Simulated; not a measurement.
# BN: two normal modes frozen in, part 3 of 4

A grid of calculations on BN (P6_3mc, No. 186; 4 atoms in the cell), to see where the energy is lowest and how it rises around there.

DFT LDA, scalar-relativistic, plane waves, PAW.

### Step 10. Changing settings: occupations.method fermi_dirac, occupations.width 0.3, ecutwfc left out

input.yaml reads:

```yaml
crystal:
  lattice:
    - [2.5233274279, 0.0, 0.0]
    - [-1.261663714, 2.1852656546, 0.0]
    - [0.0, 0.0, 4.1752150364]
  atoms:
    - { symbol: B, position: [0.6207527666, 0.3333333333, 0.9949185586] }
    - { symbol: B, position: [0.3792472334, 0.6666666667, 0.5044989034] }
    - { symbol: "N", position: [0.7158081291, 0.3333333333, 0.6230617213] }
    - { symbol: "N", position: [0.2841918709, 0.6666666667, 0.1275208167] }
kpoints:
  mp_grid: { grid: [12, 12, 6] }
hamiltonian:
  xc: lda
  pseudopotentials: { kind: paw }
scf:
  occupations: { method: fermi_dirac, width: 0.3 }
output:
  forces: true
  eigenvalues: true
  stress: true
```

Launch:

```bash
$ dft run input.yaml --threads 1 --pin off --max-ram 2048MiB --backend cpu --events-out ev --progress --plain --runs-dir out
```

Output (excerpt; [...] marks lines left out):

```text
Warning: RAYON_NUM_THREADS=1 ignored (pool sized by the plan → 1); use --threads N
band count auto-derived: 13 (N_el = 16.0; filled up to band 8; 12 by the electrons, moments and atoms)
[...]
Pseudopotentials: kind: paw
Pseudopotential: B, paw, valence charge 3, recommended cutoff 420 eV (normal), B.paw
Pseudopotential: N, paw, valence charge 5, recommended cutoff 420 eV (normal), N.paw
Functional definition: SPW92
[...]
Crystal: 4 atoms, lattice volume = 23.023 Å³
[...]
  atom   3  N     -1.49448114    -0.08460566     0.60386962
  atom   4  N      1.45784699     0.08464193    -0.65421740
[...]
--- Stress (GPa, compression-positive) ---
       -3.538754       4.394466      -0.591902
        4.394466       1.171606      -0.063319
       -0.591902      -0.063319       0.991760
  P = ⅓ Tr σ = -0.4585 GPa (-4.585 kbar)
--- Band table (eV; the first three rows and the last of 436) ---
  k-point 0: bands = ["-9.0412", "-4.6645", "0.3673", "9.2468", "9.5494", "11.2429", "11.4238", "11.6008", "19.4696", "20.0607", "20.1110", "21.7430", "22.0632"]
[...]
```

Run time: 20 s. Hardware: 1 thread of Arm Neoverse N1, shared host; peak memory 0.41 GiB.

| run | ending | energy change | pressure (GPa) | gap (eV) | force (eV/Å) | cycles | time |
| --- | --- | --- | --- | --- | --- | --- | --- |
| step 9 | converged | 0 | -0.4 | 4.64 | 1.61 | 6 | 40 s |
| variant | converged | +4.3 meV/atom (σ→0) | -0.5 | 4.64 | 1.61 | 6 | 20 s |

Changing the smearing and cutoff moves the energy by +4.3 meV/atom (σ→0 values). More than one kind of setting changed, and this run alone doesn't tell their shares apart. These settings are too coarse to quote as the system's properties.

### Step 11. The run at (−0.041 Å, −0.06 Å)

input.yaml reads:

```yaml
crystal:
  lattice:
    - [2.5233274279, 0.0, 0.0]
    - [-1.261663714, 2.1852656546, 0.0]
    - [0.0, 0.0, 4.1752150364]
  atoms:
    - { symbol: B, position: [0.6513743757, 0.3333333333, 0.9853382137] }
    - { symbol: B, position: [0.3486256243, 0.6666666667, 0.5140792483] }
    - { symbol: "N", position: [0.6830339441, 0.3333333333, 0.6186026259] }
    - { symbol: "N", position: [0.3169660559, 0.6666666667, 0.1319799121] }
basis:
  ecutwfc: 520.0
kpoints:
  mp_grid: { grid: [12, 12, 6] }
hamiltonian:
  xc: lda
  pseudopotentials: { kind: paw }
scf:
  occupations: { method: gaussian, width: 0.05 }
output:
  forces: true
  stress: true
  eigenvalues: true
  write_density: true
  write_potential: true
  elf: true
  volumetric_format: npy
```

Launch:

```bash
$ dft run input.yaml --threads 1 --pin off --max-ram 2048MiB --backend cpu --events-out ev --progress --plain --runs-dir out
```

Output:

```text
Warning: RAYON_NUM_THREADS=1 ignored (pool sized by the plan → 1); use --threads N
[... 7 set-up lines as earlier in the session ...]
Crystal: 4 atoms, lattice volume = 23.023 Å³
Basis set: ecut = 520 eV, 627 PW (Γ)
Bands: 12, of which v1, the nominal top of the filled ones, is band 8 counted from 1 (7 counted from 0)
Symmetry: 1 space group operations
Space group: P1 (ITA 1), of the structure as read, at distance tolerance 2.8e-5 Å
k-points: 436 of 864 (time reversal used)
[... 10 set-up lines as earlier in the session ...]
SCF iter   1: F=—  HF=-1052.620850 eV  |F-HF|=—  |Δ(HF+E_count)|=         —  Δρ=1.06e-2  dr2=1.98e-2  ethr=1.77e-3  ⟨swp⟩=5.9  Hψ=28773  notcnv=0
preconditioner: auto → none  [insulator: Δε(μ)=4.438 eV  Ē_g=17.650 eV  σ=0.050 eV  W_gap=1.00  n_scr=2 (ndim 8)  ℏωp=31.0 eV  f_vac=0.000  D(μ)=0.00/eV (n_scr^D=0)  ε∞_Penn≈4.1]
SCF iter   2: F=—  HF=-1052.615620 eV  |F-HF|=—  |Δ(HF+E_count)|=   5.23e-3  Δρ=4.48e-3  dr2=2.48e-3  ethr=1.24e-4  ⟨swp⟩=2.9  Hψ=13122  notcnv=0
SCF iter   3: F=—  HF=-1052.614903 eV  |F-HF|=—  |Δ(HF+E_count)|=   7.17e-4  Δρ=1.93e-3  dr2=2.80e-4  ethr=1.55e-5  ⟨swp⟩=2.2  Hψ=7827  notcnv=0
SCF iter   4: F=—  HF=-1052.614850 eV  |F-HF|=—  |Δ(HF+E_count)|=   5.32e-5  Δρ=6.73e-4  dr2=8.49e-5  ethr=1.75e-6  ⟨swp⟩=2.3  Hψ=7858  notcnv=0
SCF iter   5: F=—  HF=-1052.614826 eV  |F-HF|=—  |Δ(HF+E_count)|=   2.46e-5  Δρ=7.39e-5  dr2=5.06e-7  ethr=5.30e-7  ⟨swp⟩=2.1  Hψ=7735  notcnv=0
SCF iter   6: F=-1052.614826 eV  HF=-1052.614826 eV  |F-HF|=2.82e-8  |Δ(HF+E_count)|=   6.61e-8  Δρ=1.82e-5  dr2=5.00e-8  ethr=6.25e-10  ⟨swp⟩=9.1  Hψ=38325  notcnv=0
SCF 1 converged in 6 iterations: F = -1052.614826 eV  dr2 = 5.00e-8
SCF converged after 6 iterations
Free energy (F): -1052.614826 eV
Harris-Foulkes:  -1052.614826 eV  (|F-HF|=2.82e-8)
Internal energy: -1052.614826 eV  (E = F + TS)
E sigma→0 (E₀):  -1052.614826 eV
Fermi energy:    14.094164 eV
--- Per-component energies (eV) ---
  E_band       = 54.344133
  E_kinetic    = 373.196384
  E_local      = -349.785002  (includes V_loc(G=0)·N_el)
  E_nonlocal   = 117.956124
  E_hartree    = 96.684337
  E_xc         = -185.850264
  E_vxc        = -232.033218  (∫ρ·V_xc dr)
  E_paw        = -383.104212  (= ΣΔE_a)
  E_vpaw       = -48.358341  (= ΣTr[D̂ρ^β])
  E_aug_tail   = 0.000017  (compensation charges beyond the density's cutoff)
  E_ewald      = -721.963966
  E_core_change = 0.251757  (= ΣΔE_core)
  E_smearing   = -0.000000  (= −TS)
  E_closure    = -0.000000  (closes the sum)
  Σ components = -1052.614826   (vs F -1052.614826, Δ=0.00e0)
--- Forces (eV/Å), atoms counted from 1 ---
  atom   1  B      0.35525939    -0.00781952     3.15628270
  atom   2  B     -0.32397771     0.00769858    -2.91675263
  atom   3  N     -0.49218667    -0.00884101     1.71758252
  atom   4  N      0.46089825     0.00896274    -1.95711976
  max |Σ_I F_I| component: 7.17e-6 eV/Å
--- Stress (GPa, compression-positive) ---
        1.493568       1.378144      -0.677703
        1.378144       2.010934      -0.021537
       -0.677703      -0.021537      -0.753284
  P = ⅓ Tr σ = 0.9171 GPa (9.171 kbar)
--- Band table (eV; the first three rows and the last of 436) ---
  k-point 0: bands = ["-9.1394", "-4.6170", "0.2891", "9.0112", "9.0939", "11.2635", "11.7254", "11.8326", "19.6763", "19.9426", "20.1816", "21.3751"]
  k-point 1: bands = ["-8.9815", "-5.2256", "1.2043", "9.1019", "9.1751", "10.3708", "11.5929", "11.6698", "19.8946", "20.1082", "20.4599", "21.4635"]
  k-point 2: bands = ["-8.5385", "-6.3200", "3.2096", "8.2850", "9.3258", "9.3724", "11.2996", "11.3134", "20.4440", "20.5770", "20.7708", "21.6312"]
  k-point 435: bands = ["-4.6713", "-3.3688", "0.7643", "1.8795", "6.7705", "7.4905", "8.1428", "8.4796", "17.5967", "18.1950", "21.6331", "22.0094"]
```

It took 41 s on 1 thread of Arm Neoverse N1, shared host; peak memory 0.44 GiB.

Density in a lattice plane of the grid's cell (edges 2.52 and 4.18 Å, at 0.333 of the third edge), which holds B and N.

Values in e/Å³, 12 rows by 8 columns:
```
0.36 0.29 0.32 0.46 0.64 0.67 0.70 0.57
0.28 0.17 0.19 0.37 0.77 1.19 1.08 0.62
0.43 0.22 0.23 0.50 1.25 2.17 2.05 1.11
0.80 0.40 0.40 0.86 2.25 3.59 3.53 2.14
1.00 0.55 0.56 1.07 2.52 3.69 3.63 2.40
0.72 0.48 0.49 0.76 1.40 2.10 2.03 1.32
0.37 0.33 0.34 0.38 0.47 0.57 0.56 0.45
0.26 0.32 0.31 0.24 0.19 0.17 0.17 0.20
0.41 0.53 0.49 0.35 0.23 0.19 0.20 0.28
0.71 0.87 0.81 0.61 0.47 0.40 0.42 0.53
0.86 0.94 0.91 0.83 0.75 0.61 0.68 0.79
0.64 0.59 0.62 0.73 0.69 0.34 0.54 0.74
```
Columns run along the first of these edges and rows up along the second, over one cell in 8 and 12 even steps from the bottom left corner. Atoms in the plane (fractional): B at (0.65, 0.99), N at (0.68, 0.62).

ELF in the same plane.

Ten even steps from ' ' (0.01) to '@' (0.91):
```
========++++--..      ..--==
::::::::::------------------
::..    ..--==**%%@@%%##**==
::..    ..--**%%@@@@@@@@##++
==::....::==##%%@@@@@@%%%%##
**==::::--**######******####
%%++----++##%%##==::..==##%%
%%**==--**%%%%##==....==##@@
%%**==--**%%@@%%**====**%%@@
##++----++##%%%%%%######%%%%
==--::::--++**########******
::::::::::::----======----::
..::----::..................
::======--::..            ..
==++**++++--::..      ..::--
**********++==--::..::::==++
##########****==--::--==**##
%%%%####%%####++--..::==##%%
%%######%%%%##==..    --**%%
##******####++::      ..==##
```
Columns run along the first of these edges and rows up along the second, over one cell in 14 and 20 even steps from the bottom left corner. Atoms in the plane (fractional): B at (0.65, 0.99), N at (0.68, 0.62).

Both are smooth fields of the valence electrons: close to the nuclei they are not physical.

Outside the cores ELF peaks at 0.93 on the N–B line, 0.8 Å from N.

That is 0.268 eV from the zero.

### Step 12. Point (−0.041 Å, −0.02 Å)

input.yaml reads:

```yaml
crystal:
  lattice:
    - [2.5233274279, 0.0, 0.0]
    - [-1.261663714, 2.1852656546, 0.0]
    - [0.0, 0.0, 4.1752150364]
  atoms:
    - { symbol: B, position: [0.6513743757, 0.3333333333, 0.9949185586] }
    - { symbol: B, position: [0.3486256243, 0.6666666667, 0.5044989034] }
    - { symbol: "N", position: [0.6830339441, 0.3333333333, 0.6230617213] }
    - { symbol: "N", position: [0.3169660559, 0.6666666667, 0.1275208167] }
basis:
  ecutwfc: 520.0
kpoints:
  mp_grid: { grid: [12, 12, 6] }
hamiltonian:
  xc: lda
  pseudopotentials: { kind: paw }
scf:
  occupations: { method: gaussian, width: 0.05 }
output:
  forces: true
  stress: true
  eigenvalues: true
```

Launch:

```bash
$ dft run input.yaml --threads 1 --pin off --max-ram 2048MiB --backend cpu --events-out ev --progress --plain --runs-dir out
```

Output (excerpt; [...] marks lines left out):

```text
[...]
SCF converged after 6 iterations
Free energy (F): -1052.823251 eV
[...]
E sigma→0 (E₀):  -1052.823251 eV
Fermi energy:    14.001707 eV
[...]
--- Forces (eV/Å), atoms counted from 1 ---
  atom   1  B      0.35208109    -0.00763927     1.03184220
  atom   2  B     -0.34152902     0.00760008    -1.00807154
  atom   3  N     -0.48846946    -0.00895696     0.60708829
  atom   4  N      0.47791435     0.00899649    -0.63087857
[...]
--- Stress (GPa, compression-positive) ---
       -0.192738       1.380397      -0.224259
        1.380397       0.333438      -0.007233
       -0.224259      -0.007233      -0.022923
  P = ⅓ Tr σ = 0.0393 GPa (0.393 kbar)
--- Band table (eV; the first three rows and the last of 436) ---
  k-point 0: bands = ["-9.0555", "-4.6954", "0.3172", "9.2494", "9.3506", "11.2411", "11.4685", "11.5917", "19.7178", "19.9771", "20.1394", "21.4933"]
[...]
```

Run time: 27 s. Hardware: 1 thread of Arm Neoverse N1, shared host; peak memory 0.45 GiB.

That is 0.060 eV from the zero.

### Step 13. Point (0.000 Å, −0.02 Å)

input.yaml reads:

```yaml
crystal:
  lattice:
    - [2.5233274279, 0.0, 0.0]
    - [-1.261663714, 2.1852656546, 0.0]
    - [0.0, 0.0, 4.1752150364]
  atoms:
    - { symbol: B, position: [0.6666666667, 0.3333333333, 0.9949185586] }
    - { symbol: B, position: [0.3333333333, 0.6666666667, 0.5044989034] }
    - { symbol: "N", position: [0.6666666667, 0.3333333333, 0.6230617213] }
    - { symbol: "N", position: [0.3333333333, 0.6666666667, 0.1275208167] }
basis:
  ecutwfc: 520.0
kpoints:
  mp_grid: { grid: [12, 12, 6] }
hamiltonian:
  xc: lda
  pseudopotentials: { kind: paw }
scf:
  occupations: { method: gaussian, width: 0.05 }
output:
  forces: true
  stress: true
  eigenvalues: true
```

Launch:

```bash
$ dft run input.yaml --threads 1 --pin off --max-ram 2048MiB --backend cpu --events-out ev --progress --plain --runs-dir out
```

Output (excerpt; [...] marks lines left out):

```text
[...]
SCF converged after 6 iterations
Free energy (F): -1052.856574 eV
[...]
E sigma→0 (E₀):  -1052.856574 eV
Fermi energy:    13.988533 eV
[...]
--- Forces (eV/Å), atoms counted from 1 ---
  atom   1  B      0.00000000    -0.00000000     1.03581239
  atom   2  B     -0.00000000     0.00000000    -1.01230602
  atom   3  N     -0.00000000     0.00000000     0.60579324
  atom   4  N      0.00000000    -0.00000000    -0.62931952
[...]
--- Stress (GPa, compression-positive) ---
        0.214911       0.000000      -0.000000
        0.000000       0.214911       0.000000
       -0.000000       0.000000      -0.105833
  P = ⅓ Tr σ = 0.1080 GPa (1.080 kbar)
--- Band table (eV; the first three rows and the last of 100) ---
  k-point 0: bands = ["-9.0575", "-4.6995", "0.3108", "9.2874", "9.2874", "11.2179", "11.5441", "11.5441", "19.8610", "19.8610", "20.1479", "21.4191"]
[...]
```

Wall time 6.5 s (1 thread of Arm Neoverse N1, shared host); peak memory 0.3 GiB.

On the map this point reads 0.026 eV.

### Step 14. Changed: ecutwfc 500 eV, mp_grid.grid [4, 4, 2]

input.yaml, as its differences from that of step 13:

```diff
@@ -11,5 +11,5 @@
 basis:
-  ecutwfc: 520.0
+  ecutwfc: "500 eV"
 kpoints:
-  mp_grid: { grid: [12, 12, 6] }
+  mp_grid: { grid: [4, 4, 2] }
 hamiltonian:
@@ -21,3 +21,3 @@
   forces: true
+  eigenvalues: true
   stress: true
-  eigenvalues: true
```

Launch:

```bash
$ dft run input.yaml --threads 1 --pin off --max-ram 2048MiB --backend cpu --events-out ev --progress --plain --runs-dir out
```

Output:

```text
Warning: RAYON_NUM_THREADS=1 ignored (pool sized by the plan → 1); use --threads N
[... 7 set-up lines as earlier in the session ...]
Crystal: 4 atoms, lattice volume = 23.023 Å³
Basis set: ecut = 500 eV, 585 PW (Γ)
Bands: 12, of which v1, the nominal top of the filled ones, is band 8 counted from 1 (7 counted from 0)
Symmetry: 6 space group operations
Space group: P3m1 (ITA 156), of the structure as read, at distance tolerance 2.8e-5 Å
k-points: 8 of 32 (time reversal used)
[... 10 set-up lines as earlier in the session ...]
SCF iter   1: F=—  HF=-1052.779931 eV  |F-HF|=—  |Δ(HF+E_count)|=         —  Δρ=8.96e-3  dr2=1.28e-2  ethr=1.77e-3  ⟨swp⟩=5.5  Hψ=519  notcnv=0
preconditioner: auto → none  [insulator: Δε(μ)=5.958 eV  Ē_g=17.749 eV  σ=0.050 eV  W_gap=1.00  n_scr=2 (ndim 8)  ℏωp=31.0 eV  f_vac=0.000  D(μ)=0.00/eV (n_scr^D=0)  ε∞_Penn≈4.0]
SCF iter   2: F=—  HF=-1052.776322 eV  |F-HF|=—  |Δ(HF+E_count)|=   3.61e-3  Δρ=3.65e-3  dr2=1.07e-3  ethr=7.99e-5  ⟨swp⟩=2.8  Hψ=234  notcnv=0
SCF iter   3: F=—  HF=-1052.775987 eV  |F-HF|=—  |Δ(HF+E_count)|=   3.35e-4  Δρ=1.59e-3  dr2=1.63e-4  ethr=6.72e-6  ⟨swp⟩=2.1  Hψ=152  notcnv=0
SCF iter   4: F=—  HF=-1052.775953 eV  |F-HF|=—  |Δ(HF+E_count)|=   3.36e-5  Δρ=4.82e-4  dr2=3.96e-5  ethr=1.02e-6  ⟨swp⟩=2.6  Hψ=145  notcnv=0
SCF iter   5: F=—  HF=-1052.775942 eV  |F-HF|=—  |Δ(HF+E_count)|=   1.16e-5  Δρ=6.60e-5  dr2=3.73e-7  ethr=2.47e-7  ⟨swp⟩=2.4  Hψ=144  notcnv=0
SCF iter   6: F=-1052.775942 eV  HF=-1052.775942 eV  |F-HF|=5.11e-9  |Δ(HF+E_count)|=   4.61e-8  Δρ=1.07e-5  dr2=1.39e-8  ethr=6.25e-10  ⟨swp⟩=5.0  Hψ=448  notcnv=0
SCF 1 converged in 6 iterations: F = -1052.775942 eV  dr2 = 1.39e-8
SCF converged after 6 iterations
Free energy (F): -1052.775942 eV
Harris-Foulkes:  -1052.775942 eV  (|F-HF|=5.11e-9)
Internal energy: -1052.775942 eV  (E = F + TS)
E sigma→0 (E₀):  -1052.775942 eV
Fermi energy:    14.575423 eV
--- Per-component energies (eV) ---
  E_band       = 54.537968
  E_kinetic    = 373.624227
  E_local      = -350.418763  (includes V_loc(G=0)·N_el)
  E_nonlocal   = 117.831853
  E_hartree    = 96.997007
  E_xc         = -185.864206
  E_vxc        = -232.054123  (∫ρ·V_xc dr)
  E_paw        = -383.179455  (= ΣΔE_a)
  E_vpaw       = -48.439256  (= ΣTr[D̂ρ^β])
  E_aug_tail   = 0.000036  (compensation charges beyond the density's cutoff)
  E_ewald      = -722.018397
  E_core_change = 0.251757  (= ΣΔE_core)
  E_smearing   = -0.000000  (= −TS)
  E_closure    = -0.000000  (closes the sum)
  Σ components = -1052.775942   (vs F -1052.775942, Δ=0.00e0)
--- Forces (eV/Å), atoms counted from 1 ---
  atom   1  B      0.00000000    -0.00000000     1.14818665
  atom   2  B     -0.00000000     0.00000000    -0.92172763
  atom   3  N     -0.00000000     0.00000000     0.50181362
  atom   4  N      0.00000000     0.00000000    -0.72829071
  max |Σ_I F_I| component: 1.81e-5 eV/Å
--- Stress (GPa, compression-positive) ---
        1.075992       0.000000       0.000000
        0.000000       1.075992      -0.000000
        0.000000      -0.000000      -0.243170
  P = ⅓ Tr σ = 0.6363 GPa (6.363 kbar)
--- Band table (eV; the first three rows and the last of 8) ---
  k-point 0: bands = ["-9.0467", "-4.6849", "0.3188", "9.3051", "9.3051", "11.2359", "11.5663", "11.5663", "19.8647", "19.8647", "20.1523", "21.4250"]
  k-point 1: bands = ["-7.7316", "-7.3511", "5.5283", "5.8980", "10.0390", "10.0390", "10.5919", "10.5919", "21.0617", "21.3628", "21.3728", "21.3728"]
  k-point 2: bands = ["-7.6817", "-3.7104", "1.6528", "4.9289", "7.5623", "7.7751", "9.8460", "10.3773", "18.8225", "20.8986", "21.6260", "22.7802"]
  k-point 7: bands = ["-4.3902", "-3.9573", "2.6338", "3.0022", "4.8477", "5.3058", "8.0675", "8.2376", "20.0899", "20.4300", "22.6920", "22.9176"]
```

It took 0.87 s on 1 thread of Arm Neoverse N1, shared host; peak memory 0.23 GiB.

| run | ending | energy change | pressure (GPa) | gap (eV) | force (eV/Å) | cycles | time |
| --- | --- | --- | --- | --- | --- | --- | --- |
| step 13 | converged | 0 | 0.1 | 4.89 | 1.04 | 6 | 6.5 s |
| variant | converged | +20.2 meV/atom | 0.6 | 6.02 | 1.15 | 6 | 0.87 s |

Changing the cutoff and k-point mesh moves the energy by +20.2 meV/atom, and the pressure goes from 0.1 to 0.6 GPa, the gap on the mesh goes from 4.89 to 6.02 eV and the largest force goes from 1.04 to 1.15 eV/Å. More than one kind of setting changed, and this run alone doesn't tell their shares apart. A gap read on a mesh depends on which points the mesh holds, and a coarse mesh shifts the density too. Cost: 0.87 s against 6.5 s. The variant is not converged in its settings.

### Step 15. The run at (−0.041 Å, −0.04 Å)

input.yaml reads:

```yaml
crystal:
  lattice:
    - [2.5233274279, 0.0, 0.0]
    - [-1.261663714, 2.1852656546, 0.0]
    - [0.0, 0.0, 4.1752150364]
  atoms:
    - { symbol: B, position: [0.6513743757, 0.3333333333, 0.9901283861] }
    - { symbol: B, position: [0.3486256243, 0.6666666667, 0.5092890759] }
    - { symbol: "N", position: [0.6830339441, 0.3333333333, 0.6208321736] }
    - { symbol: "N", position: [0.3169660559, 0.6666666667, 0.1297503644] }
basis:
  ecutwfc: 520.0
kpoints:
  mp_grid: { grid: [12, 12, 6] }
hamiltonian:
  xc: lda
  pseudopotentials: { kind: paw }
scf:
  occupations: { method: gaussian, width: 0.05 }
output:
  forces: true
  stress: true
  eigenvalues: true
```

Launch:

```bash
$ dft run input.yaml --threads 1 --pin off --max-ram 2048MiB --backend cpu --events-out ev --progress --plain --runs-dir out
```

Output (excerpt; [...] marks lines left out):

```text
[...]
SCF converged after 6 iterations
Free energy (F): -1052.744888 eV
[...]
E sigma→0 (E₀):  -1052.744888 eV
Fermi energy:    14.039235 eV
[...]
--- Forces (eV/Å), atoms counted from 1 ---
  atom   1  B      0.35462779    -0.00771174     2.08638518
  atom   2  B     -0.33361872     0.00763250    -1.98179575
  atom   3  N     -0.49122758    -0.00890908     1.18073570
  atom   4  N      0.47021323     0.00898864    -1.28534430
[...]
--- Stress (GPa, compression-positive) ---
        0.442664       1.379602      -0.449751
        1.379602       0.965579      -0.014427
       -0.449750      -0.014427      -0.301395
  P = ⅓ Tr σ = 0.3689 GPa (3.689 kbar)
--- Band table (eV; the first three rows and the last of 436) ---
  k-point 0: bands = ["-9.0874", "-4.6655", "0.3066", "9.1543", "9.2471", "11.2495", "11.5721", "11.6878", "19.7022", "19.9640", "20.1553", "21.4490"]
[...]
```

It took 27 s on 1 thread of Arm Neoverse N1, shared host; peak memory 0.45 GiB.

On the map this point reads 0.138 eV.

### Step 16. Point (0.000 Å, −0.06 Å)

input.yaml reads:

```yaml
crystal:
  lattice:
    - [2.5233274279, 0.0, 0.0]
    - [-1.261663714, 2.1852656546, 0.0]
    - [0.0, 0.0, 4.1752150364]
  atoms:
    - { symbol: B, position: [0.6666666667, 0.3333333333, 0.9853382137] }
    - { symbol: B, position: [0.3333333333, 0.6666666667, 0.5140792483] }
    - { symbol: "N", position: [0.6666666667, 0.3333333333, 0.6186026259] }
    - { symbol: "N", position: [0.3333333333, 0.6666666667, 0.1319799121] }
basis:
  ecutwfc: 520.0
kpoints:
  mp_grid: { grid: [12, 12, 6] }
hamiltonian:
  xc: lda
  pseudopotentials: { kind: paw }
scf:
  occupations: { method: gaussian, width: 0.05 }
output:
  forces: true
  stress: true
  eigenvalues: true
```

Launch:

```bash
$ dft run input.yaml --threads 1 --pin off --max-ram 2048MiB --backend cpu --events-out ev --progress --plain --runs-dir out
```

Output (excerpt; [...] marks lines left out):

```text
[...]
SCF converged after 6 iterations
Free energy (F): -1052.647593 eV
[...]
E sigma→0 (E₀):  -1052.647593 eV
Fermi energy:    14.084248 eV
[...]
--- Forces (eV/Å), atoms counted from 1 ---
  atom   1  B      0.00000000    -0.00000000     3.16909724
  atom   2  B     -0.00000000     0.00000000    -2.92895701
  atom   3  N     -0.00000000     0.00000000     1.71303135
  atom   4  N      0.00000000    -0.00000000    -1.95317661
[...]
--- Stress (GPa, compression-positive) ---
        1.894147      -0.000000      -0.000000
       -0.000000       1.894147       0.000000
       -0.000000       0.000000      -0.825005
  P = ⅓ Tr σ = 0.9878 GPa (9.878 kbar)
--- Band table (eV; the first three rows and the last of 100) ---
  k-point 0: bands = ["-9.1416", "-4.6208", "0.2829", "9.0419", "9.0419", "11.2406", "11.7913", "11.7913", "19.8258", "19.8258", "20.1855", "21.3151"]
[...]
```

Run time: 6.5 s. Hardware: 1 thread of Arm Neoverse N1, shared host; peak memory 0.31 GiB.

That is 0.235 eV from the zero.

[end of part 3 of 4]
